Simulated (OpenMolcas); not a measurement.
# Th³⁺ among point charges: CASSCF and CASPT2 levels and susceptibility

How does a field of 2 point charges split the states of Th³⁺, and what χT follows?

Method: state-averaged CASSCF and CASPT2, spin-orbit coupling by RASSI with atomic mean-field integrals. Code: OpenMolcas 26.06.

## (1) What is computed

```
Species                           : Th³⁺ (thorium, Z = 90, 87 electrons)
Basis                             : ANO-RCC-VDZP [8s7p5d3f1g], 84 functions
Scalar Hamiltonian                : DKH2, point nucleus
Inactive shells                   : 1s 2s 2p 3s 3p 3d 4s 4p 4d 4f 5s 5p 5d 6s 6p
Active space                      : 1 electron in 7 orbitals (5f)
Some configurations of this space : 5f
Orbitals                          : optimised for the highest spin of each parity, averaged over all roots
```

Outer shells as boxes (Hund's rule):

5f
```
5f [↑ ][  ][  ][  ][  ][  ][  ]
```

The ion sits among 2 point charges of -0.5 e arranged as a linear pair (D∞h), 2.48 Å from the ion.

The work runs as a chain of OpenMolcas steps in one folder; each step below is one input file. Labels, J, g values, rates, χT and fits are worked out afterwards by a script from the matrices that RASSI stores. The input lists half of the charges; inversion (Group=XYZ) makes the rest.

## (2) Basis and integrals

Input file a.inp:

```
&GATEWAY
Coord
1

Th 0.0 0.0 0.0
Basis=ANO-RCC-VDZP
Group=XYZ
NoMove
AngMom=0.0 0.0 0.0
AMFI
XField
1 Angstrom 0
0.000000 0.000000 2.480000 -0.500000
&SEWARD
```

The log of the run:

```text
Basis set label: TH.ANO-RCC...8S7P5D3F1G.

      Electronic valence basis set:
      ------------------
      Associated Effective Charge  90.000000 au
      Associated Actual Charge     90.000000 au
      Nuclear Model: Point charge

      Shell  nPrim  nBasis  Cartesian Spherical Contaminant
         s      27       8        X
         p      24       7        X
         d      18       5                 X
         f      14       3                 X
         g       6       1                 X
                  Relativistic Douglas-Kroll-Hess integrals:
                    - DKH order of Hamiltonian: 2
                    - DKH order of Properties : 0
                  Atomic mean-field integrals
```

## (3) CASSCF: doublets of odd parity, 7 roots

Input file a.inp:

```
&RASSCF
FileOrb=start.orb
Symmetry=2
Spin=2
nActEl=1 0 0
Inactive=21 22
Ras2=0 7
CIRoot=7 7 1
SDav=7
CIMx=300
Iter=120 100
PrWF=0.3
OrbListing=Nothing
MaxOrb=0
>>> COPY $Project.JobIph JOB001
```

start.orb holds the contracted functions of the basis, ordered by shell, or the orbitals of the step before.

The log of the run, cut to the lines that bear on the results:

```text
[...]
      Number of active orbitals                  7
[...]
      Spin quantum number                      0.5
[...]
      Active orbitals                            0   7
[...]
      Number of CSFs                             7
      Number of root(s) required                 7
[...]
      Convergence after 16 iterations
[...]
      Natural orbitals and occupation numbers for root  1
      sym 2:  -0.000000   0.000000   0.000000   0.000000  -0.000000  -0.000000   1.000000
      Natural orbitals and occupation numbers for root  2
      sym 2:   1.000000   0.000000  -0.000000   0.000000   0.000000   0.000000   0.000000
      Natural orbitals and occupation numbers for root  3
      sym 2:   0.000000   1.000000   0.000000   0.000000   0.000000   0.000000   0.000000
::    RASSCF root number  1 Total energy: -26419.79797966
::    RASSCF root number  2 Total energy: -26419.79797966
::    RASSCF root number  3 Total energy: -26419.78729744
::    RASSCF root number  4 Total energy: -26419.78729744
::    RASSCF root number  5 Total energy: -26419.77559384
::    RASSCF root number  6 Total energy: -26419.77559384
::    RASSCF root number  7 Total energy: -26419.76803071
```

## (4) State interaction with spin-orbit coupling

Input file a.inp:

```
&RASSI
NrOfJobIphs=1 7
1 2 3 4 5 6 7
IphNames
JOB001
EJob
SpinOrbit
DIPRint=1.0
SOCoupling=1000.0
Subsets=2
Property=9
'ANGMOM' 1 'ANGMOM' 2 'ANGMOM' 3 'MLTPL  1' 1 'MLTPL  1' 2 'MLTPL  1' 3
'AMFI' 1 'AMFI' 2 'AMFI' 3
SOProperty=3
'ANGMOM' 1 'ANGMOM' 2 'ANGMOM' 3
```

The log of the run, cut to the lines that bear on the results:

```text
SPIN-FREE ENERGIES:
  (Shifted by EMIN (a.u.) =     -26419.7979796614)
 SF State       Relative EMIN(au)   Rel lowest level(eV)    D:o, cm**(-1)      L_eff
     1             0.0000000000        0.0000000000              0.0000         3.0
     2             0.0000000000        0.0000000000              0.0000         3.0
     3             0.0106822171        0.2906779364           2344.4757         3.0
     4             0.0106822171        0.2906779364           2344.4757         3.0
     5             0.0223858254        0.6091493427           4913.1208         2.9
     6             0.0223858254        0.6091493427           4913.1208         2.9
     7             0.0299489559        0.8149526063           6573.0361         2.9
     Dipole printing threshold changed to   1.00000000E+00
Eigenvalues of complex Hamiltonian:
   -----------------------------------
  (Shifted by EMIN (a.u.) =     -26419.7979796614)
 SO State       Relative EMIN(au)   Rel lowest level(eV)    D:o, cm**(-1)     J-value
     1            -0.0023677343        0.0000000000              0.0000         1.3
     2            -0.0023677343        0.0000000000              0.0000         1.3
     3             0.0021545662        0.1230580652            992.5302         1.4
     4             0.0021545662        0.1230580652            992.5302         1.4
     5             0.0089074450        0.3068132577           2474.6158         2.3
     6             0.0089074450        0.3068132577           2474.6158         2.3
     7             0.0123282891        0.3998991682           3225.4043         2.5
     8             0.0123282891        0.3998991682           3225.4043         2.5
     9             0.0199235094        0.6065756417           4892.3625         2.6
    10             0.0199235094        0.6065756417           4892.3625         2.6
    11             0.0239178129        0.7152661769           5769.0108         3.0
[...]
```

These steps took 1.8 s in all on 1 thread, shared host.

States without spin-orbit coupling:

```tsv
state	degeneracy	E (cm-1)	free-ion L (%)
2Phi	2	0	F (100)
2Delta	2	2344	F (100)
2Pi	2	4913	F (100)
2Sigma	1	6573	F (100)
```

With spin-orbit coupling:

```
E (cm-1)  Degeneracy  2S+1     J  abs mJ (%)               g
     0.0           2     2  2.58   5/2 (100)  0.00 0.00 4.03
   992.5           2     2  3.50   7/2 (100)  0.00 0.00 8.00
    2475           2     2  2.67   3/2 (100)  0.00 0.00 2.04
    3225           2     2  3.43   5/2 (100)  0.00 0.00 5.97
    4892           2     2  2.59   1/2 (100)  0.22 1.91 1.91
    5769           2     2  3.30   3/2 (100)  0.00 0.00 3.96
    7372           2     2  3.30   1/2 (100)  1.78 3.91 3.91
```

Principal g values are given for doublets only; a zero marks a field direction without first-order Zeeman splitting.

Powder χT (cm³ K/mol): 0.51 at 2 K, 0.51 at 5 K, 0.51 at 10 K, 0.52 at 20 K, 0.53 at 50 K, 0.55 at 100 K, 0.57 at 150 K, 0.59 at 200 K, 0.62 at 250 K, 0.65 at 300 K.

## (5) CASPT2: IPEA 0.25, imaginary shift 0.1 (closed shells correlated: 6s 6p)

Input file a.inp:

```
>>> COPY JOB001 $Project.JobIph
&CASPT2
Multistate=7 1 2 3 4 5 6 7
NoMult
Frozen=20 19
IPEA=0.25
Imaginary=0.1
MaxIter=60
WThr=0.0 0.3 0.05
PrWF=0.5
NoMix
```

The log of the run:

```text
Orbital specifications:
      -----------------------

      Symmetry species                           1   2
                                                ag  au
      Frozen orbitals                           20  19
      Inactive orbitals                          1   3
      Active orbitals                            0   7
      Secondary orbitals                        21  13
      Deleted orbitals                           0   0
      Number of basis functions                 42  42
Type of calculation                        SS-CASPT2
      Fock operator                              state-specific
      IPEA shift                                 0.25
      Real shift                                 0.00
      Imaginary shift                            0.10
      The input orbitals will be transformed to quasi-canonical
Reference energy:      -26419.7979796614
      E2 (Non-variational):      -0.1665433849
      Shift correction:          -0.0002168170
      E2 (Variational):          -0.1667602019
      Total energy:          -26419.9647398633
      Residual norm:              0.0000004892
      Reference weight:           0.94669
      Contributions to the CASPT2 correlation energy
      Active & Virtual Only:         -0.0000000001
      One Inactive Excited:          -0.0388252021
      Two Inactive Excited:          -0.1277181826
Reference energy:      -26419.7979796614
      E2 (Non-variational):      -0.1665433849
      Shift correction:          -0.0002168170
      E2 (Variational):          -0.1667602019
      Total energy:          -26419.9647398633
      Residual norm:              0.0000004892
      Reference weight:           0.94669
      Contributions to the CASPT2 correlation energy
      Active & Virtual Only:         -0.0000000001
      One Inactive Excited:          -0.0388252021
      Two Inactive Excited:          -0.1277181826
::    CASPT2 Root  1     Total energy: -26419.96473986
::    CASPT2 Root  2     Total energy: -26419.96473986
::    CASPT2 Root  3     Total energy: -26419.95418586
::    CASPT2 Root  4     Total energy: -26419.95420111
::    CASPT2 Root  5     Total energy: -26419.94290659
::    CASPT2 Root  6     Total energy: -26419.94290669
::    CASPT2 Root  7     Total energy: -26419.93437353
```

This run: 1.1 s of run time, 1 thread, shared host.

SS-CASPT2: lowest energy less the reference's lowest, -0.1668 hartree; reference weights 0.946 to 0.947.

States without spin-orbit coupling:

```tsv
state	degeneracy	E (cm-1)	free-ion L (%)
2Phi	2	0	F (100)
2Delta	2	2315	F (100)
2Pi	2	4792	F (100)
2Sigma	1	6665	F (100)
```

With spin-orbit coupling:

```
E (cm-1)  Degeneracy  2S+1     J  abs mJ (%)               g
       0           2     2  2.58   5/2 (100)  0.00 0.00 4.03
     990           2     2  3.50   7/2 (100)  0.00 0.00 8.00
    2440           2     2  2.66   3/2 (100)  0.00 0.00 2.05
    3200           2     2  3.43   5/2 (100)  0.00 0.00 5.97
    4790           2     2  2.61   1/2 (100)  0.19 1.80 1.80
    5650           2     2  3.31   3/2 (100)  0.00 0.00 3.95
    7440           2     2  3.28   1/2 (100)  1.81 3.81 3.81
```

Powder χT (cm³ K/mol): 0.51 at 2 K, 0.51 at 5 K, 0.51 at 10 K, 0.52 at 20 K, 0.53 at 50 K, 0.55 at 100 K, 0.57 at 150 K, 0.59 at 200 K, 0.62 at 250 K, 0.65 at 300 K.

## (6) The methods side by side

A. CASSCF
B. SS-CASPT2, IPEA 0.25, imaginary shift 0.1 (closed shells correlated: 6s 6p)

```tsv
method	ground state	first state of that spin (cm-1)	first gap with spin-orbit (cm-1)	χT at 300 K
A	2Phi	2Delta 2344	992.5	0.65
B	2Phi	2Delta 2315	993.0	0.65
```

## (7) Results

| quantity | value |
| --- | --- |
| method | SS-CASPT2, IPEA 0.25, imaginary shift 0.1 (closed shells correlated: 6s 6p) |
| spin-free ground state | 2Phi, 2-fold in its orbital part |
| first state of the same spin within the active space | 2Delta at 2310 cm⁻¹ |
| lowest level | 2-fold, g = 0.00, 0.00, 4.03 |
| next level | 993.0 cm⁻¹ |
| χT at 300 K | 0.65 cm³ K/mol |
| effective moment at 300 K | 2.27 μB |

Cost by method:

```tsv
method	time of its own steps	time with the reference
A. CASSCF	1.8 s	1.8 s
B. SS-CASPT2, IPEA 0.25, imaginary shift 0.1, +6s 6p	1.1 s	2.8 s
```

Times are of one thread on a shared host.

What this shows: The spin-free ground state (2Phi) comes to 100 % from free-ion F terms and keeps the highest spin of the shell. This is an electrostatic model: the charges have no orbitals.
